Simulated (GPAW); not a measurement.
**MnPt3 in GPAW: convergence with bands over the usual count**

MnPt3:

```
Pt Mn
1.0
     3.90000    0.00000    0.00000
     0.00000    3.90000    0.00000
     0.00000    0.00000    3.90000
Pt Mn
3 1
Direct
  0.50000 0.50000 0.00000
  0.50000 0.00000 0.50000
  0.00000 0.50000 0.50000
  0.00000 0.00000 0.00000
```

```yaml
Program: GPAW 26.7.0
Task: convergence study
Functional: LDA
Potentials_or_basis: the program's PAW data sets (release 1.2.1) made for this functional
Cutoff: 600 eV
Basis: pw
k_mesh: 4 × 4 × 4
Occupations: fermi-dirac, width 0.05 eV
Spin: collinear spin, ferromagnetic start
Starting_moments: "[0.0, 0.0, 0.0, 4.0] μB"
```

These are the settings of the first run; the series varies bands over the usual count, with any setting tied to it.

Hardware: 1 thread of Arm Neoverse V1, on a shared host.

```csv
bands over the usual count,"energy less the tightest run, at zero smearing (meV/atom)",SCF cycles,CPU time (s),peak memory (GiB)
0.72,0.00,15,51,0.2
0.8,0.00,15,56,0.2
0.9,0.00,15,62,0.21
1,0.00,15,69,0.21
1.3,0.00,15,89,0.22
1.7,0.00,15,120,0.24
2.5,0.00,15,180,0.27
```

Against the tightest run, the energy stays within 1 meV/atom from 0.72 on. The tightest run that finished is the yardstick and may itself not be fully converged.

Caveat, for the tightest run too: the k mesh is coarse (spacing up to 0.40 Å⁻¹), so the values aren't converged. Spin-orbit coupling is left out, which matters for the levels of Pt.
